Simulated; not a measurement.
# Bi2Se3: stress in a strained cell

Bi2Se3 is deformed so: equal xx and yy strain of -2 %. What stress and forces result, by LAPW, PAW and all-electron datasets made for the crystal?

Computed with an electronic-structure code (DFT PBEsol, scalar-relativistic, unless a step's input says otherwise).

**1. Starting point**

It takes space group R-3m (No. 166, trigonal). The conventional cell has a = 4.143 Å, b = 4.143 Å, c = 28.636 Å, α = 90.00°, β = 90.00°, γ = 120.00°. Bi (site symmetry 3m) is surrounded by 6 Se at 2.85 to 3.07 Å. Se (site symmetry -3m) is surrounded by 6 Bi at 3.07 Å. Around Se (site symmetry 3m) lie 3 Bi at 2.85 Å.

Structure file:

```xyz
5
Lattice="2.0715 1.1960 9.5453 -2.0715 1.1960 9.5453 0.0000 -2.3920 9.5453" Properties=species:S:1:pos:R:3 pbc="T T T"
Bi    0.0000    0.0000   11.4773
Bi    0.0000    0.0000   17.1587
Se    0.0000    0.0000    0.0000
Se    0.0000    0.0000    6.0622
Se    0.0000    0.0000   22.5738
```

Atoms are numbered in the order of the input: Bi1, Bi2, Se3, Se4, Se5.

**2. The deformed structure**

Space group R-3m before, R-3m after.

**3. LAPW, all electrons**

Input file input.yaml:

```yaml
crystal:
  lattice:
    - [2.0300693109, 1.1720610631, 9.54533]
    - [-2.0300693109, 1.1720610631, 9.54533]
    - [0.0, -2.3441221262, 9.54533]
  atoms:
    - { symbol: Bi, position: [0.4008, 0.4008, 0.4008] }
    - { symbol: Bi, position: [0.5992, 0.5992, 0.5992] }
    - { symbol: Se, position: [0.0, 0.0, 0.0] }
    - { symbol: Se, position: [0.2117, 0.2117, 0.2117] }
    - { symbol: Se, position: [0.7883, 0.7883, 0.7883] }
kpoints:
  mp_grid: { grid: [6, 6, 6] }
  band_path:
    path:
      - [0.0, 0.0, 0.0]
      - [0.5, 0.5, 0.5]
      - [0.8232819156, 0.1767180844, 0.5]
      - [0.5, -0.1767180844, 0.1767180844]
      - [0.5, 0.0, 0.0]
      - [0.0, 0.0, 0.0]
      - [0.3383590422, -0.3383590422, 0.0]
      - [0.6616409578, 0.0, 0.3383590422]
      - [0.5, 0.0, 0.5]
    npoints: 5
scf:
  occupations: { method: fermi_dirac, width: 0.03 }
hamiltonian:
  xc: pbesol
  pseudopotentials: { kind: all_electron, lapw: { basis_error: 0.0005 } }
output:
  forces: true
  stress: true
  eigenvalues: true
```

Run with:

```sh
dft run input.yaml --threads 2 --pin off --max-ram 8192MiB --backend cpu --events-out ev --progress --plain --runs-dir out
```

Standard output, cut to the lines that bear on the results:

```text
LAPW: plane waves up to 8.170 Å⁻¹, error target 5.0e-4 eV per atom; small_component_spin mean_spin; Se in spheres of 1.338 Å, 24 of its electrons in bands, Dirac shells []; Bi in spheres of 1.473 Å, 37 of its electrons in bands, Dirac shells []
[...]
Pseudopotentials: kind: all_electron
Pseudopotential: Bi, LAPW, valence charge 37, Koelling and Harmon's equation, gaussian nucleus
Pseudopotential: Se, LAPW, valence charge 24, Koelling and Harmon's equation, gaussian nucleus
Functional definition: PBEsol
[...]
Crystal: 5 atoms, lattice volume = 136.271 Å³
Basis set: ecut = 254.31438349077973 eV, 1243 PW (Γ), FFT grids on a1−a3, a2−a3, a3, exchange–correlation at level 2
Bands: 88, of which v1, the nominal top of the filled ones, is band 73 counted from 1 (72 counted from 0)
Symmetry: 12 space group operations
Space group: R-3m (ITA 166), of the structure as read, at distance tolerance 5.1e-5 Å
k-points: 32 of 216
[...]
SCF iter   1: F=—  HF=-1369347.905982 eV  |F-HF|=—  |Δ(HF+E_count)|=         —  Δρ=2.67e-2  dr2=2.60e0  ethr=1.78e-3  ⟨swp⟩=2.0  Hψ=17313  notcnv=0
[...]
the basis was enlarged: its passes take 663.5 KiB over the memory plan, 2 of 2 planned eigensolver slots
[...]
the basis was enlarged: its passes take 848.9 KiB over the memory plan, 2 of 2 planned eigensolver slots
SCF iter  14: F=-1369347.207349 eV  HF=-1369347.207349 eV  |F-HF|=9.97e-8  |Δ(HF+E_count)|=   5.01e-7  Δρ=3.64e-6  dr2=4.66e-8  ethr=1.19e-11 (applied; sched 7.30e-12)  ⟨swp⟩=3.0  Hψ=8696  notcnv=0
[...]
NSCF: frozen V_eff on 41 k-points
SCF converged after 14 iterations
Free energy (F): -1369347.207349 eV
[...]
E sigma→0 (E₀):  -1369347.207290 eV
Entropy (-TS):   -0.000117 eV (-0.023 meV/atom)
Fermi energy:    11.932969 eV
[...]
--- Forces (eV/Å), atoms counted from 1 ---
  atom   1  Bi     0.00000000    -0.00000000    -0.33135844
  atom   2  Bi    -0.00000000     0.00000000     0.33135844
  atom   3  Se     0.00000000     0.00000000     0.00000000
  atom   4  Se    -0.00000000    -0.00000000    -0.36759422
  atom   5  Se     0.00000000     0.00000000     0.36759422
[...]
--- Stress (GPa, compression-positive) ---
        2.714944       0.000000       0.000000
        0.000000       2.714944      -0.000000
        0.000000      -0.000000       1.885101
  P = ⅓ Tr σ = 2.4383 GPa (24.383 kbar)
--- Band table (eV; the first three rows and the last of 32) ---
[...]
```

Run time: 85 s. Hardware: 2 threads of Arm Neoverse V2, shared host; peak memory 0.82 GiB.

In short: pressure 2.44 GPa; gap 0.17 eV, direct at Γ; largest force 0.368 eV/Å.

**4. PAW on the default files**

Input file input.yaml:

```yaml
crystal:
  lattice:
    - [2.0300693109, 1.1720610631, 9.54533]
    - [-2.0300693109, 1.1720610631, 9.54533]
    - [0.0, -2.3441221262, 9.54533]
  atoms:
    - { symbol: Bi, position: [0.4008, 0.4008, 0.4008] }
    - { symbol: Bi, position: [0.5992, 0.5992, 0.5992] }
    - { symbol: Se, position: [0.0, 0.0, 0.0] }
    - { symbol: Se, position: [0.2117, 0.2117, 0.2117] }
    - { symbol: Se, position: [0.7883, 0.7883, 0.7883] }
kpoints:
  mp_grid: { grid: [6, 6, 6] }
scf:
  occupations: { method: fermi_dirac, width: 0.03 }
hamiltonian:
  xc: pbesol
  pseudopotentials: { kind: paw }
output:
  forces: true
  stress: true
  eigenvalues: true
  efg: { contact_densities: true }
  write_density: true
  write_potential: true
  elf: true
  volumetric_format: npy
```

Run with:

```sh
dft run input.yaml --threads 2 --pin off --max-ram 8192MiB --backend cpu --events-out ev --progress --plain --runs-dir out
```

Standard output:

```text
basis.fft_grid_basis auto: the FFT boxes are laid along the combinations [[1, -1, 0], [0, 1, 0], [0, -1, 1]] of the cell's own vectors, 4.060, 9.829 and 4.060 Å long. The dense box has 30×72×30 points. Along the cell's own vectors, as sized, it would have 72×72×72, 5.76 times as many. Of the 12 symmetry operations that the crystal satisfies within crystal.symmetry.tolerance (time reversal apart; of a slab, those that keep its plane) the dense box along the cell's own vectors carries 12, and the one as laid loses 8 of those. basis.fft_grid_basis: typed keeps the cell's own vectors: state it where this run's energies or levels are differenced outside the engine with another run's, or held beside a run that keeps those vectors. Those combinations have planes normal to reciprocal vector 3, as the cell's own vectors have. Each planar average written beside output.write_density, output.write_potential has a row for each plane of the box: 30. The volumetric files lie along those combinations, not along the cell's own vectors: a cube or XSF file states them, and fields.json those of NumPy files.
Bi: output.efg is read without spin–orbit coupling, which moves field gradients at and beside such atoms by some per cent and up to a factor of two; PAW files take it under magnetization.noncollinear and magnetization.spin_orbit
Engine: dft
Pseudopotentials: kind: paw
Pseudopotential: Bi, paw, valence charge 15, recommended cutoff 420 eV (normal)
Pseudopotential: Se, paw, valence charge 16, recommended cutoff 420 eV (normal)
[... 1 set-up line as earlier in the session ...]
  exchange = pbesol_x
  correlation = pbesol_c
Crystal: 5 atoms, lattice volume = 136.271 Å³
Basis set: ecut = 420 eV, 2653 PW (Γ), FFT grids on a1−a2, a2, −a2+a3, exchange–correlation on 60×144×60 points (8 copies of the dense FFT grid, shifted against one another)
Bands: 47, of which v1, the nominal top of the filled ones, is band 39 counted from 1 (38 counted from 0)
[... 2 set-up lines as earlier in the session ...]
k-points: 32 of 216
Non-local potential: Bi, projectors of the file, l = 0: 2, l = 1: 2, l = 2: 2, l = 3: 2
Non-local potential: Se, projectors of the file, l = 0: 2, l = 1: 2, l = 2: 3, l = 3: 1
PAW form: soft (Blöchl's): semilocal exchange-correlation on the pseudo side does not see the compensation charge
PAW frozen core: Bi, regenerated for the run's functional, and the local potential with it (the file was generated under x = pbe(κ = 0.804, μ = 0.2195149727645171), c = pbe(β = 0.06672455060314922))
PAW frozen core: Se, regenerated for the run's functional, and the local potential with it (the file was generated under x = pbe(κ = 0.804, μ = 0.2195149727645171), c = pbe(β = 0.06672455060314922))
PAW one-centre angular grid: Bi, 590 points (default); XC on 64 Gauss nodes
PAW one-centre angular grid: Se, 590 points (default); XC on 64 Gauss nodes
Initial density: superposition of atomic densities (neutral atoms: chi_scale 0, normalization atom), corrected by the library's trained network
Initial wavefunctions: pseudopotential atomic-orbital guess
Functional: x = pbesol(κ = 0.804, μ = 0.12345679012345678), c = pbesol(β = 0.046)
SCF iter   1: F=—  HF=-40758.483073 eV  |F-HF|=—  |Δ(HF+E_count)|=         —  Δρ=3.22e-3  dr2=3.25e-2  ethr=1.77e-3  ⟨swp⟩=7.8  Hψ=6074  notcnv=0  defer=7
preconditioner: auto → Resta (q_TF=auto, 2.486 Å⁻¹)  ε∞=4.1  [insulator: Δε(μ)=0.126 eV  Ē_g=9.509 eV  σ=0.030 eV  W_gap=0.78  n_scr=36 (ndim 8)  ℏωp=16.8 eV  f_vac=0.027  D(μ)=0.06/eV (n_scr^D=0)  ε∞_Penn≈4.1]
SCF iter   2: F=—  HF=-40758.474681 eV  |F-HF|=—  |Δ(HF+E_count)|=   8.39e-3  Δρ=1.32e-3  dr2=4.26e-3  ethr=4.17e-5  ⟨swp⟩=2.6  Hψ=2539  notcnv=0  defer=56
SCF iter   3: F=—  HF=-40758.474151 eV  |F-HF|=—  |Δ(HF+E_count)|=   5.30e-4  Δρ=6.96e-4  dr2=9.91e-4  ethr=5.46e-6  ⟨swp⟩=1.9  Hψ=1622  notcnv=0  defer=56
SCF iter   4: F=—  HF=-40758.474102 eV  |F-HF|=—  |Δ(HF+E_count)|=   4.93e-5  Δρ=2.48e-4  dr2=1.16e-4  ethr=1.27e-6  ⟨swp⟩=3.0  Hψ=2388  notcnv=0  defer=56
SCF iter   5: F=—  HF=-40758.474122 eV  |F-HF|=—  |Δ(HF+E_count)|=   1.97e-5  Δρ=9.17e-5  dr2=1.21e-5  ethr=1.48e-7  ⟨swp⟩=2.1  Hψ=1821  notcnv=0  defer=56
SCF iter   6: F=—  HF=-40758.474135 eV  |F-HF|=—  |Δ(HF+E_count)|=   1.32e-5  Δρ=2.09e-5  dr2=8.10e-7  ethr=1.56e-8  ⟨swp⟩=2.0  Hψ=2164  notcnv=0  defer=56
SCF iter   7: F=—  HF=-40758.474136 eV  |F-HF|=—  |Δ(HF+E_count)|=   5.96e-7  Δρ=8.81e-6  dr2=1.27e-7  ethr=1.28e-10  ⟨swp⟩=14.5  Hψ=14221  notcnv=0
SCF iter   8: F=-40758.474136 eV  HF=-40758.474136 eV  |F-HF|=6.82e-9  |Δ(HF+E_count)|=   1.54e-7  Δρ=2.03e-6  dr2=6.01e-9  ethr=1.28e-10  ⟨swp⟩=10.0  Hψ=10499  notcnv=0
SCF 1 converged in 8 iterations: F = -40758.474136 eV  dr2 = 6.01e-9
SCF converged after 8 iterations
Free energy (F): -40758.474136 eV
Harris-Foulkes:  -40758.474136 eV  (|F-HF|=6.82e-9)
Internal energy: -40758.474019 eV  (E = F + TS)
E sigma→0 (E₀):  -40758.474077 eV
Entropy (-TS):   -0.000117 eV (-0.023 meV/atom)
Fermi energy:    9.731366 eV
--- Per-component energies (eV) ---
  E_band       = -1307.991316
  E_kinetic    = 960.781418
  E_local      = -10198.695028  (includes V_loc(G=0)·N_el)
  E_nonlocal   = -650.115005
  E_hartree    = 4542.883050
  E_xc         = -613.189960
  E_vxc        = -585.613323  (∫ρ·V_xc dr)
  E_paw        = -26621.353802  (= ΣΔE_a)
  E_vpaw       = 79.887331  (= ΣTr[D̂ρ^β])
  E_aug_tail   = -0.002721  (compensation charges beyond the density's cutoff)
  E_ewald      = -8181.986826
  E_core_change = 3.204856  (= ΣΔE_core)
  E_smearing   = -0.000117  (= −TS)
  E_closure    = -0.000000  (closes the sum)
  Σ components = -40758.474136   (vs F -40758.474136, Δ=0.00e0)
--- Forces (eV/Å), atoms counted from 1 ---
  atom   1  Bi     0.00000000    -0.00000000    -0.33121356
  atom   2  Bi    -0.00000000     0.00000000     0.33121356
  atom   3  Se     0.00000000     0.00000000     0.00000000
  atom   4  Se     0.00000000    -0.00000000    -0.36592776
  atom   5  Se    -0.00000000     0.00000000     0.36592776
  max |Σ_I F_I| component: 4.21e-29 eV/Å
--- Stress (GPa, compression-positive) ---
        2.699990       0.000000      -0.000000
        0.000000       2.699990      -0.000000
       -0.000000      -0.000000       1.872006
  P = ⅓ Tr σ = 2.4240 GPa (24.240 kbar)
--- PAW observables at the nuclei: V_zz in 10²¹ V/m², potentials from the cell's mean, atoms counted from 1 ---
  atom   1  Bi V_zz =    +0.346196   η = 0.0000   by run symmetry: allowed
            electrostatic potential = -17828.926841 V   contact ρ = 17884215.120455 e/Å³
  atom   2  Bi V_zz =    +0.346196   η = 0.0000   by run symmetry: allowed
            electrostatic potential = -17828.926841 V   contact ρ = 17884215.120455 e/Å³
  atom   3  Se V_zz =    +8.903169   η = 0.0000   by run symmetry: allowed
            electrostatic potential = -4712.727084 V   contact ρ = 262403.751248 e/Å³
  atom   4  Se V_zz =    -0.645316   η = 0.0000   by run symmetry: allowed
            electrostatic potential = -4712.548439 V   contact ρ = 262410.599893 e/Å³
  atom   5  Se V_zz =    -0.645316   η = 0.0000   by run symmetry: allowed
            electrostatic potential = -4712.548439 V   contact ρ = 262410.599893 e/Å³
--- Band table (eV; the first three rows and the last of 32) ---
  k-point 0: bands = ["-37.9608", "-37.9608", "-37.9599", "-37.9599", "-37.9576", "-37.9576", "-37.9575", "-37.9575", "-37.9569", "-37.9567", "-37.8073", "-37.7975", "-37.7975", "-37.7615", "-37.7615", "-13.5072", "-13.5072", "-13.5050", "-13.5050", "-13.4857", "-13.4827", "-13.4747", "-13.4747", "-13.4717", "-13.4717", "-5.2134", "-4.4739", "-3.5060", "-0.0358", "0.8058", "7.2497", "7.3185", "7.6625", "7.6625", "7.6668", "7.6668", "8.3509", "8.3509", "9.6450", "9.8178", "11.0172", "11.0172", "11.7418", "12.3531", "12.3531", "15.1926", "16.5737"]
  k-point 1: bands = ["-37.9608", "-37.9608", "-37.9600", "-37.9599", "-37.9576", "-37.9576", "-37.9575", "-37.9574", "-37.9568", "-37.9567", "-37.8073", "-37.7976", "-37.7975", "-37.7615", "-37.7614", "-13.5126", "-13.5095", "-13.4997", "-13.4975", "-13.4822", "-13.4788", "-13.4778", "-13.4751", "-13.4747", "-13.4714", "-4.9436", "-4.2403", "-3.3413", "-0.1952", "0.5275", "6.0218", "6.1095", "6.7549", "6.9554", "7.5443", "8.2386", "8.2487", "8.4137", "8.8933", "10.9705", "11.3567", "11.7216", "11.8732", "12.4053", "13.1011", "14.5402", "15.4833"]
  k-point 2: bands = ["-37.9607", "-37.9606", "-37.9601", "-37.9598", "-37.9577", "-37.9576", "-37.9574", "-37.9573", "-37.9567", "-37.9566", "-37.8073", "-37.7976", "-37.7975", "-37.7615", "-37.7613", "-13.5260", "-13.5208", "-13.4898", "-13.4892", "-13.4866", "-13.4843", "-13.4698", "-13.4679", "-13.4672", "-13.4643", "-4.1843", "-3.6574", "-2.9977", "-0.8468", "-0.2180", "4.4634", "5.5404", "5.9463", "6.3476", "6.7374", "7.0462", "7.9551", "8.2892", "8.9917", "10.5453", "11.6553", "11.9147", "12.6493", "13.3813", "13.6389", "14.1378", "15.9470"]
  k-point 31: bands = ["-37.9608", "-37.9608", "-37.9599", "-37.9599", "-37.9576", "-37.9576", "-37.9575", "-37.9575", "-37.9569", "-37.9567", "-37.8073", "-37.7975", "-37.7975", "-37.7615", "-37.7615", "-13.5072", "-13.5072", "-13.5049", "-13.5049", "-13.4855", "-13.4829", "-13.4748", "-13.4748", "-13.4717", "-13.4717", "-5.0477", "-4.8129", "-3.2035", "-0.5375", "1.2594", "6.5928", "7.5432", "7.5432", "7.9068", "7.9068", "8.0707", "8.1861", "8.1861", "9.1151", "10.2323", "11.3278", "11.3278", "11.7348", "12.0095", "12.0095", "15.1252", "16.2446"]
```

Wall time 11 s (2 threads of Arm Neoverse V2, shared host); peak memory 0.59 GiB.

Result: pressure 2.42 GPa; gap on the k mesh 0.17 eV; largest force 0.366 eV/Å; Vzz Bi1 0.35 (η = 0.00), Se3 8.90 (η = 0.00), Se4 -0.65 (η = 0.00) (10²¹ V/m²).

The fields are shown in the conventional cell of this run's space group, carried over from its grid by interpolation.

Density in a lattice plane of the grid's cell (edges 4.06 and 28.64 Å, at 0.000 of the third edge), which holds Bi and Se.

Ten even steps from '0' (0.01 e/Å³) to '9' (45.31 e/Å³):
```
000000
000000
000000
400000
000000
000000
000000
100000
000000
000000
000000
100000
000000
000000
000000
400000
000000
000000
000000
900000
```
Columns run along the first of these edges and rows up along the second, over one cell in 6 and 20 even steps from the bottom left corner. Atoms in the plane (fractional): Bi at (1.00, 0.40), Bi at (0.00, 0.60), Se at (0.00, 0.00), Se at (0.00, 0.21), Se at (0.00, 0.79).

ELF in the same plane.

Ten even steps from ' ' (0.01) to '@' (0.79):
```
++--::==::--
  ..++**++..
..  --##--  
++@@**  **@@
%%##------##
    ::==::  
--::++%%++::
====--..--==
::::**%%**::
      ..    
::::**%%**::
====--..--==
--::++%%++::
    ::==::  
%%##------##
++@@**  **@@
..  --##--  
  ..++**++..
++--::==::--
..@@##  ##@@
```
Columns run along the first of these edges and rows up along the second, over one cell in 6 and 20 even steps from the bottom left corner. Atoms in the plane (fractional): Bi at (1.00, 0.40), Bi at (0.00, 0.60), Se at (0.00, 0.00), Se at (0.00, 0.21), Se at (0.00, 0.79).

Both are smooth fields of the valence electrons: close to the nuclei they are not physical.

The highest ELF values outside the cores: 0.85 beside Se, off the lines to its neighbours, 0.8 Å from Se; 0.80 in the shell around Se, 0.8 Å from Se.

[end of part 1 of 2]
